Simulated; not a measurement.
**CHClGeN radical: trial inputs and their diagnosis**

3 inputs were typed for CHClGeN radical. Each is run as it stands; the log then has to tell whether the result can be used.

Method: the settings change from run to run; program: unnamed code, Gaussian basis.

## 1. The relaxed structure

An earlier PBE0-D4 in a triple-zeta def2 set relaxation fixed the geometry.

SMILES `N#[C][GeH][Cl]`, 5 atoms, charge 0, spin multiplicity 2.

Atoms are counted from 1 here; the program's logs count them from 0.

Bond lengths: N1–C2 1.154 Å, C2–Ge3 1.921 Å, Ge3–Cl4 2.137 Å, Ge3–H5 1.541 Å. Angles: N1–C2–Ge3 174.4°, C2–Ge3–Cl4 106.6°, C2–Ge3–H5 108.7°, Cl4–Ge3–H5 109.7°.

Coordinates:

```xyz
5
charge 0, multiplicity 2
N     1.2974   -1.3781    1.3892
C     0.7590   -0.6966    0.6299
Ge   -0.0002    0.3960   -0.7555
Cl   -2.0177   -0.2602   -1.0155
H     0.0114    1.8652   -0.2895
```

## 2. Input 1

in.yaml

```yaml
crystal:
  periodic: [false, false, false]
  atoms:
    - {symbol: N, position_ang: [1.297373, -1.378073, 1.389160]}
    - {symbol: C, position_ang: [0.759016, -0.696599, 0.629947]}
    - {symbol: D, position_ang: [-0.000239, 0.395983, -0.755515]}
    - {symbol: Cl, position_ang: [-2.017685, -0.260188, -1.015456]}
    - {symbol: H, position_ang: [0.011434, 1.865177, -0.289538]}
basis:
  gaussian: {orbitals: x2c-TZVPPall}
magnetization: {spin_polarized: true, initial_magnetization: 1}
hamiltonian: {xc: {name: B3LYP5}}
output: {forces: true}
```

Run with:

```
> dft run in.yaml --threads 4 --pin off --events-out ev --progress --plain --max-ram 10444MiB
```

Standard output:

```text
Error: YAML parse error: error: line 6 column 16: `D` is not an element symbol (H … Og, case-exact)
 --> <input>:6:16
  |
4 |     - {symbol: N, position_ang: [1.297373, -1.378073, 1.389160]}
5 |     - {symbol: C, position_ang: [0.759016, -0.696599, 0.629947]}
6 |     - {symbol: D, position_ang: [-0.000239, 0.395983, -0.755515]}
  |                ^ `D` is not an element symbol (H … Og, case-exact)
7 |     - {symbol: Cl, position_ang: [-2.017685, -0.260188, -1.015456]}
8 |     - {symbol: H, position_ang: [0.011434, 1.865177, -0.289538]}
  |
```

Run time: 0.05 s. Hardware: 4 threads of Intel Xeon at 2.60GHz, shared host.

**Diagnosis.** Refused before any calculation. An element symbol is wrong. To mend it, correct the symbol.

## 3. Input 2

in.yaml

```yaml
crystal:
  periodic: [false, false, false]
  atoms:
    - {symbol: N, position_ang: [1.297373, -1.378073, 1.389160]}
    - {symbol: C, position_ang: [0.759016, -0.696599, 0.629947]}
    - {symbol: Ge, position_ang: [-0.000239, 0.395983, -0.755515]}
    - {symbol: Cl, position_ang: [-2.017685, -0.260188, -1.015456]}
    - {symbol: H, position_ang: [0.011434, 1.865177, -0.289538]}
basis:
  gaussian: {orbitals: def2-TZVP, final_grid: {core_spheres: 1, valence_spheres: 1, degree: 1}}
magnetization: {spin_polarized: true, initial_magnetization: 1}
hamiltonian: {xc: {name: wB97M-V}}
accuracy: high
output: {forces: true}
```

The command is unchanged.

Standard output:

```text
Functional definition: wB97M-V
  name "wB97M-V"
  cite "Mardirossian & Head-Gordon, J. Chem. Phys. 144, 214110 (2016) doi:10.1063/1.4952647"
  cite "Becke, J. Chem. Phys. 107, 8554 (1997) doi:10.1063/1.475007"
  cite "Vydrov & Van Voorhis, J. Chem. Phys. 133, 244103 (2010) doi:10.1063/1.3521275"
  # Of w^i u^j: cxij and so on, Table III.
  parameter omega = 0.3/bohr
  parameter cx = 0.15
  parameter cx01 = 1.007
  parameter cx10 = 0.259
  parameter css00 = 0.443
  parameter css04 = -1.437
  parameter css10 = -4.535
  parameter css20 = -3.390
  parameter css43 = 4.278
  parameter cos00 = 1.000
  parameter cos10 = 1.358
  parameter cos20 = 2.924
  parameter cos21 = -8.812
  parameter cos60 = -1.390
  parameter cos61 = 9.142
  parameter b = 6.0
  parameter c = 0.01
  gx(w, u) = 1 - cx + cx01*u + cx10*w
  gss(w, u) = css00 + css04*u^4 + css10*w + css20*w^2 + css43*w^4*u^3
  gos(w, u) = cos00 + cos10*w + (cos20 + cos21*u)*w^2 + (cos60 + cos61*u)*w^6
  exchange = spin_sum(e_x_unif_sr(omega)*gx(b97_w, b97_u_x)) + cx*exact_x_sr(omega) + exact_x_lr(omega)
  correlation = spin_sum(e_c_pw_mod_same_spin*gss(b97_w, b97_u_same))
      + integral(e_c_pw_mod_opposite_spin*gos(b97_w_opposite, b97_u_opposite)) + vv10(b, c)
2408 factors; integrals over basis functions are off by at most 3.2e-8 eV
384 factors; integrals over basis functions are off by at most 1.8e-9 eV
mean field evaluation 1: about -71575.0311 eV, gradient 3.4e1 eV
mean field evaluation 2: about -71571.7618 eV, gradient 4.6e1 eV
mean field evaluation 4: about -71580.3576 eV, gradient 2.9e0 eV
mean field evaluation 8: about -71623.1785 eV, gradient 1.7e2 eV
mean field evaluation 16: about -71694.4465 eV, gradient 4.1e0 eV
mean field evaluation 32: about -71694.4712 eV, gradient 9.0e0 eV
Error: SIGTERM received: run cancelled behind 48 evaluations of the mean field
```

Wall time 91 s (4 threads of Intel Xeon at 2.60GHz, shared host).

What is wrong: The run was stopped at its time limit, after 48 evaluations of the mean field. The suspect setting: basis.gaussian.final_grid.core_spheres is 1; basis.gaussian.final_grid.valence_spheres is 1; basis.gaussian.final_grid.degree is 1. Too few grid points: energies shift and lose rotational invariance. Remedy: restore the default grid.

## 4. Input 3

in.yaml

```yaml
crystal:
  periodic: [false, false, false]
  atoms:
    - {symbol: N, position_ang: [0.908161, -0.826844, 0.972412]}
    - {symbol: C, position_ang: [0.531311, -0.487619, 0.377968]}
    - {symbol: Ge, position_ang: [-0.000143, 0.277188, -0.528860]}
    - {symbol: Cl, position_ang: [-1.210611, -0.156113, -0.710819]}
    - {symbol: H, position_ang: [0.008003, 1.119106, -0.173723]}
basis:
  gaussian: {orbitals: aug-cc-pVDZ}
magnetization: {spin_polarized: true, initial_magnetization: 1}
hamiltonian: {xc: {name: PBEsol}}
output: {forces: true}
```

Same command.

Standard output:

```text
Functional definition: PBEsol
  name "PBEsol"
  cite "Perdew et al., Phys. Rev. Lett. 100, 136406 (2008) doi:10.1103/PhysRevLett.100.136406"
  cite "Perdew, Burke & Ernzerhof, Phys. Rev. Lett. 77, 3865 (1996) doi:10.1103/PhysRevLett.77.3865"
  parent pbesol
  exchange = pbesol_x
  correlation = pbesol_c
1278 factors; their error is unknown
mean field evaluation 1: about -71399.1799 eV, gradient 7.3e1 eV
mean field evaluation 2: about -71080.9067 eV, gradient 1.9e2 eV
mean field evaluation 4: about -71422.0838 eV, gradient 2.4e1 eV
mean field evaluation 8: about -71424.3090 eV, gradient 1.1e-1 eV
mean field evaluation 16: about -71424.2689 eV, gradient 1.7e-4 eV
mean field -71424.26889788 eV, -2624.7934688889 hartree, gradient 2.9e-5 eV, S^2 0.751246; 0 other end points of the search recorded, 0 dependent functions left out
the calculation of the forces begins
reference -71424.26898188 eV, -2624.7934719757 hartree; 32, 31 occupied and 86, 87 virtual orbitals, 1278 factors
Total energy: -71424.26898188 eV, -2624.7934719757 hartree
Atom 0 at     0.908161    -0.826844     0.972412 Å, force    83.729959   -77.346683   134.235680 eV/Å
Atom 1 at     0.531311    -0.487619     0.377968 Å, force   -56.837726    45.722665   -95.816655 eV/Å
Atom 2 at    -0.000143     0.277188    -0.528860 Å, force    95.412877    24.723719   -36.172329 eV/Å
Atom 3 at    -1.210611    -0.156113    -0.710819 Å, force  -124.516515   -43.281045   -21.840627 eV/Å
Atom 4 at     0.008003     1.119106    -0.173723 Å, force     2.211405    50.181344    19.593931 eV/Å
Dipole moment:    -0.334326     0.200598    -0.234619 e Å
```

It took 1.7 s on 4 threads of Intel Xeon at 2.60GHz, shared host.

What is wrong: It ended without an error, which proves nothing about the input. The geometry is squeezed well below its size. The shortest distance is 0.78 Å (N1–C2), against 1.15 Å in the relaxed molecule. Its energy is no property of the relaxed molecule. Cure: use the relaxed coordinates.

## 5. How the tries ended

```
input                level      ended                                         cause    time
    1  B3LYP5/x2c-TZVPPall    refused                    an element symbol is wrong  0.05 s
    2    wB97M-V/def2-TZVP    timeout                                the time limit    91 s
    3   PBEsol/aug-cc-pVDZ  converged  the geometry is squeezed well below its size   1.7 s
```

**Reading.** 1 refused, 1 timeout, 1 converged. A refusal costs next to no computing time. The dangerous case is the input that converges on a wrong geometry, charge, spin, basis or grid: often only a look at the input shows it.
